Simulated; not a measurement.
# Ta2C: bonding charge in real space, part 2 of 2

Aim: see in Ta2C how the density differs from that of free atoms, which states sit where, how the functional moves the density, where a hole goes and how the density follows a moved atom. The geometry is as listed and is not relaxed.

DFT PBE, scalar-relativistic, plane waves, PAW. The steps go on from the part before.

### Step 5. The same cell with LDA

input.yaml reads:

```yaml
crystal:
  lattice:
    - [3.1059, 0.0, 0.0]
    - [-1.55295, 2.6897883016, 0.0]
    - [0.0, 0.0, 4.9464]
  atoms:
    - { symbol: Ta, position: [0.3333333333, 0.6666666667, 0.25201] }
    - { symbol: Ta, position: [0.6666666667, 0.3333333333, 0.74799] }
    - { symbol: C, position: [0.0, 0.0, 0.0] }
basis:
  ecutwfc: 420
  fft_grid_basis: typed
kpoints:
  mp_grid: { grid: [12, 12, 8] }
hamiltonian:
  xc: lda
scf:
  occupations: { method: gaussian, width: 0.05 }
output:
  forces: true
  stress: true
  eigenvalues: true
  bader: true
  write_density: true
  volumetric_format: npy
```

The run is started by

```
dft run input.yaml --threads 1 --pin off --max-ram 2560MiB --backend cpu --events-out ev --progress --plain --runs-dir out
```

What it wrote, cut to the lines that bear on the results:

```text
Warning: RAYON_NUM_THREADS=1 ignored (pool sized by the plan → 1); use --threads N
[...]
Pseudopotentials: kind: paw
Pseudopotential: Ta, paw, valence charge 13, recommended cutoff 420 eV (normal), Ta.paw
Pseudopotential: C, paw, valence charge 4, recommended cutoff 420 eV (normal), C.paw
Functional definition: SPW92
[...]
Crystal: 3 atoms, lattice volume = 41.323 Å³
Basis set: ecut = 420 eV, 809 PW (Γ)
Bands: 19, of which v1, the nominal top of the filled ones, is band 15 counted from 1 (14 counted from 0)
Symmetry: 12 space group operations
Space group: P-3m1 (ITA 164), of the structure as read, at distance tolerance 3.5e-5 Å
k-points: 131 of 1152
[...]
SCF iter   1: F=—  HF=-19610.130003 eV  |F-HF|=—  |Δ(HF+E_count)|=         —  Δρ=6.32e-3  dr2=9.91e-3  ethr=1.77e-3  ⟨swp⟩=5.8  Hψ=11515  notcnv=0
[...]
E sigma→0 (E₀):  -19610.126578 eV
Entropy (-TS):   -0.000858 eV (-0.286 meV/atom)
Fermi energy:    18.176328 eV
[...]
--- Forces (eV/Å), atoms counted from 1 ---
  atom   1  Ta    -0.00000000     0.00000000    -0.12920047
  atom   2  Ta    -0.00000000    -0.00000000     0.12920047
  atom   3  C      0.00000000     0.00000000     0.00000000
[...]
--- Stress (GPa, compression-positive) ---
       -8.027670       0.000000       0.000000
        0.000000      -8.027670      -0.000000
        0.000000      -0.000000      -8.968993
  P = ⅓ Tr σ = -8.3414 GPa (-83.414 kbar)
--- Band table (eV; the first three rows and the last of 131) ---
  k-point 0: bands = ["-49.6357", "-49.5679", "-16.6234", "-15.9377", "-15.9377", "-15.8265", "-15.8265", "-15.7475", "5.3186", "11.3419", "14.5542", "14.5542", "15.2261", "18.1057", "18.6242", "18.6242", "19.2449", "19.2449", "20.4803"]
[...]
--- Bader charges: 3 sites ---
  site symbol  charge [e]  shift [e]
     0     Ta      0.9132     0.0018
     1     Ta      0.9132     0.0018
     2      C     -1.8264     0.0036
  estimated error of the sums over rays = 4.7e-4 e
```

It took 52 s on 1 thread of Arm Neoverse N1, shared host; peak memory 0.34 GiB.

Density with LDA less that of the base run, valid outside the PAW spheres.

The difference in a lattice plane of the grid's cell (edges 3.11 and 4.95 Å, at 0.000 of the third edge), which holds C.

Ten even steps from '0' (-9.34 × 10⁻³ e/Å³) to '9' (24.55 × 10⁻³ e/Å³):
```
7520012232210025
1100123343321001
0001234454432100
1112344555443211
2223344444443322
2223344444443322
1122334444433221
1112233333332211
1111122222221111
1111112222211111
1111122222221111
1112233333332211
1122334444433221
2223344444443322
2223344444443322
1112344555443211
0001234454432100
1100123343321001
7520012232210025
9840012222210048
```
Columns run along the first of these edges and rows up along the second, over one cell in 16 and 20 even steps from the bottom left corner. Atoms in the plane (fractional): C at (0.00, 0.00).

**How does the change of level move the electrons?**

LDA has more density at the edge of the Ta core regions (up to 0.008 e/Å³) and less at the edge of the C core regions (by 0.01 e/Å³).
Bader charges are Ta +0.96 and C −1.93 e with PBE and Ta +0.91 and C −1.83 e with LDA.

### Step 6. Removing 0.1 electron a cell

A uniform background keeps the cell neutral, and the atoms stay fixed.

input.yaml reads:

```yaml
crystal:
  lattice:
    - [3.1059, 0.0, 0.0]
    - [-1.55295, 2.6897883016, 0.0]
    - [0.0, 0.0, 4.9464]
  atoms:
    - { symbol: Ta, position: [0.3333333333, 0.6666666667, 0.25201] }
    - { symbol: Ta, position: [0.6666666667, 0.3333333333, 0.74799] }
    - { symbol: C, position: [0.0, 0.0, 0.0] }
total_charge: 0.1
basis:
  ecutwfc: 420
  fft_grid_basis: typed
kpoints:
  mp_grid: { grid: [12, 12, 8] }
hamiltonian:
  xc: pbe
scf:
  occupations: { method: gaussian, width: 0.05 }
output:
  forces: true
  stress: true
  eigenvalues: true
  bader: true
  write_density: true
  volumetric_format: npy
```

The run is started by

```
dft run input.yaml --threads 1 --pin off --max-ram 2560MiB --backend cpu --events-out ev --progress --plain --runs-dir out
```

What it wrote, cut to the lines that bear on the results:

```text
Warning: RAYON_NUM_THREADS=1 ignored (pool sized by the plan → 1); use --threads N
[...]
Pseudopotentials: kind: paw
Pseudopotential: Ta, paw, valence charge 13, recommended cutoff 420 eV (normal), Ta.paw
Pseudopotential: C, paw, valence charge 4, recommended cutoff 420 eV (normal), C.paw
Functional definition: PBE
[...]
Crystal: 3 atoms, lattice volume = 41.323 Å³
Basis set: ecut = 420 eV, 809 PW (Γ), exchange–correlation on 48×48×72 points (8 copies of the dense FFT grid, shifted against one another)
Bands: 19, of which v1, the nominal top of the filled ones, is band 15 counted from 1 (14 counted from 0)
Symmetry: 12 space group operations
Space group: P-3m1 (ITA 164), of the structure as read, at distance tolerance 3.5e-5 Å
k-points: 131 of 1152
[...]
SCF iter   1: F=—  HF=-20119.143311 eV  |F-HF|=—  |Δ(HF+E_count)|=         —  Δρ=9.04e-3  dr2=3.31e-2  ethr=1.77e-3  ⟨swp⟩=5.8  Hψ=11545  notcnv=0
[...]
E sigma→0 (E₀):  -20119.134608 eV
Entropy (-TS):   -0.000616 eV (-0.205 meV/atom)
Fermi energy:    18.369315 eV
[...]
--- Forces (eV/Å), atoms counted from 1 ---
  atom   1  Ta     0.00000000     0.00000000     0.29713933
  atom   2  Ta    -0.00000000    -0.00000000    -0.29713933
  atom   3  C     -0.00000000    -0.00000000     0.00000000
[...]
--- Stress (GPa, compression-positive) ---
        6.545577      -0.000000       0.000000
        0.000000       6.545577      -0.000000
        0.000000      -0.000000       6.746640
  P = ⅓ Tr σ = 6.6126 GPa (66.126 kbar)
--- Band table (eV; the first three rows and the last of 131) ---
  k-point 0: bands = ["-49.3412", "-49.2741", "-16.3173", "-15.6426", "-15.6426", "-15.5328", "-15.5328", "-15.4485", "5.5270", "11.6947", "14.9106", "14.9106", "15.4729", "18.5108", "19.0323", "19.0323", "19.6551", "19.6551", "20.8986"]
[...]
--- Bader charges: 3 sites ---
  site symbol  charge [e]  shift [e]
     0     Ta      1.0061     0.0015
     1     Ta      1.0061     0.0015
     2      C     -1.9122     0.0031
  estimated error of the sums over rays = 4.9e-4 e
```

Wall time 53 s (1 thread of Arm Neoverse N1, shared host); peak memory 0.36 GiB.

Change of density for each electron removed.

Density after less before, for each carrier, in a lattice plane of the grid's cell (edges 3.11 and 4.95 Å, at 0.000 of the third edge), which holds C.

Values in 10⁻³ per Å³, 12 rows by 8 columns:
```
-24.99 -23.58 -17.39 -24.60 -33.91 -24.60 -17.39 -23.58
-16.39 -16.58 -20.04 -34.55 -49.92 -34.55 -20.04 -16.58
-14.53 -19.04 -30.82 -40.79 -41.26 -40.79 -30.82 -19.04
-12.39 -17.47 -28.43 -27.49 -14.84 -27.49 -28.43 -17.47
 -8.23 -11.97 -19.23 -20.52 -16.77 -20.52 -19.23 -11.97
 -6.15  -9.36 -15.97 -19.82 -19.96 -19.82 -15.97  -9.36
 -8.23 -11.97 -19.23 -20.52 -16.77 -20.52 -19.23 -11.97
-12.39 -17.47 -28.43 -27.49 -14.84 -27.49 -28.43 -17.47
-14.53 -19.04 -30.82 -40.79 -41.26 -40.79 -30.82 -19.04
-16.39 -16.58 -20.04 -34.55 -49.92 -34.55 -20.04 -16.58
-24.99 -23.58 -17.39 -24.60 -33.91 -24.60 -17.39 -23.58
-41.90 -36.95 -20.92 -22.27 -27.57 -22.27 -20.92 -36.95
```
Columns run along the first of these edges and rows up along the second, over one cell in 8 and 12 even steps from the bottom left corner. Atoms in the plane (fractional): C at (0.00, 0.00).

**On which atoms does the carrier sit?**

- In space (atomic cells sized by Bader volumes, not orbital character) the change of density that the hole brings, screening included, divides as Ta about 85 % and C about 15 %; this need not match the band edge's orbital character.
- Outside the cores it is densest at the edge of the Ta core regions.
- There is almost no counter-flow of charge.

### Step 7. Moving C3 by 0.15 Å

The shift is (0.150, 0.000, 0.000) Å; all periodic copies of the atom move with it.

input.yaml reads:

```yaml
crystal:
  lattice:
    - [3.1059, 0.0, 0.0]
    - [-1.55295, 2.6897883016, 0.0]
    - [0.0, 0.0, 4.9464]
  atoms:
    - { symbol: Ta, position: [0.3333333333, 0.6666666667, 0.25201] }
    - { symbol: Ta, position: [0.6666666667, 0.3333333333, 0.74799] }
    - { symbol: C, position: [0.0482951801, 0.0, 0.0] }
basis:
  ecutwfc: 420
  fft_grid_basis: typed
kpoints:
  mp_grid: { grid: [12, 12, 8] }
hamiltonian:
  xc: pbe
scf:
  occupations: { method: gaussian, width: 0.05 }
output:
  forces: true
  stress: true
  eigenvalues: true
  bader: true
  write_density: true
  volumetric_format: npy
```

The run is started by

```
dft run input.yaml --threads 1 --pin off --max-ram 2560MiB --backend cpu --events-out ev --progress --plain --runs-dir out
```

What it wrote, cut to the lines that bear on the results:

```text
Warning: RAYON_NUM_THREADS=1 ignored (pool sized by the plan → 1); use --threads N
[...]
Pseudopotentials: kind: paw
Pseudopotential: Ta, paw, valence charge 13, recommended cutoff 420 eV (normal), Ta.paw
Pseudopotential: C, paw, valence charge 4, recommended cutoff 420 eV (normal), C.paw
Functional definition: PBE
[...]
Crystal: 3 atoms, lattice volume = 41.323 Å³
Basis set: ecut = 420 eV, 809 PW (Γ), exchange–correlation on 48×48×72 points (8 copies of the dense FFT grid, shifted against one another)
Bands: 19, of which v1, the nominal top of the filled ones, is band 15 counted from 1 (14 counted from 0)
Symmetry: 2 space group operations
Space group: C2 (ITA 5), of the structure as read, at distance tolerance 3.5e-5 Å
k-points: 320 of 1152 (time reversal used)
[...]
E sigma→0 (E₀):  -20117.078306 eV
Entropy (-TS):   -0.001008 eV (-0.336 meV/atom)
Fermi energy:    18.543145 eV
[...]
--- Forces (eV/Å), atoms counted from 1 ---
  atom   1  Ta     1.39799566    -0.17142388     0.45089962
  atom   2  Ta     1.39799566     0.17142388    -0.45089962
  atom   3  C     -2.79595570     0.00000000     0.00000000
[...]
--- Stress (GPa, compression-positive) ---
        6.734859       0.000000       0.000000
        0.000000       5.178053      -1.420901
        0.000000      -1.420901       5.873943
  P = ⅓ Tr σ = 5.9290 GPa (59.290 kbar)
--- Band table (eV; the first three rows and the last of 320) ---
  k-point 0: bands = ["-49.3013", "-49.2337", "-16.2993", "-15.6190", "-15.6156", "-15.5042", "-15.5004", "-15.4221", "5.5116", "11.6640", "14.8283", "14.8670", "15.5188", "18.4743", "18.8614", "19.0295", "19.5316", "19.5624", "20.9903"]
[...]
--- Bader charges: 3 sites ---
  site symbol  charge [e]  shift [e]
     0     Ta      0.9560     0.0014
     1     Ta      0.9561     0.0014
     2      C     -1.9121     0.0028
  estimated error of the sums over rays = 6.0e-4 e
```

Run time: 1.7 min. Hardware: 1 thread of Arm Neoverse N1, shared host; peak memory 0.5 GiB.

Change of the density less the rigid motion of the neutral atom's own density.

About 0.14 e is rearranged in the cell. 

The force on it changes by 2.80 eV/Å along the move, against it: a stiffness of about 19 eV/Å² for this sublattice shift.

### Step 8. What came out

This closing draws on all 2 parts.

| quantity | value |
| --- | --- |
| gap on the mesh | none (metal) |
| pressure | 4.0 GPa |
| Bader charges | Ta +0.96, C -1.93 e |
| the states at the Fermi level | Ta 5d (95 %) |
| with LDA | gap none (metal), -8.3 GPa, 52 s against 55 s |
| stiffness against the shift of C3 | 18.6 eV/Å² |

**Reading.** C–Ta (2.18 Å): Δρ is +0.04 e/Å³ at the midpoint. Ta–Ta (3.04 Å): Δρ is +0.03 e/Å³ at the midpoint. LDA has more density at the edge of the Ta core regions (up to 0.008 e/Å³) and less at the edge of the C core regions (by 0.01 e/Å³). In space (atomic cells sized by Bader volumes, not orbital character) the change of density that the hole brings, screening included, divides as Ta about 85 % and C about 15 %; this need not match the band edge's orbital character. Spin-orbit coupling is left out for Ta.
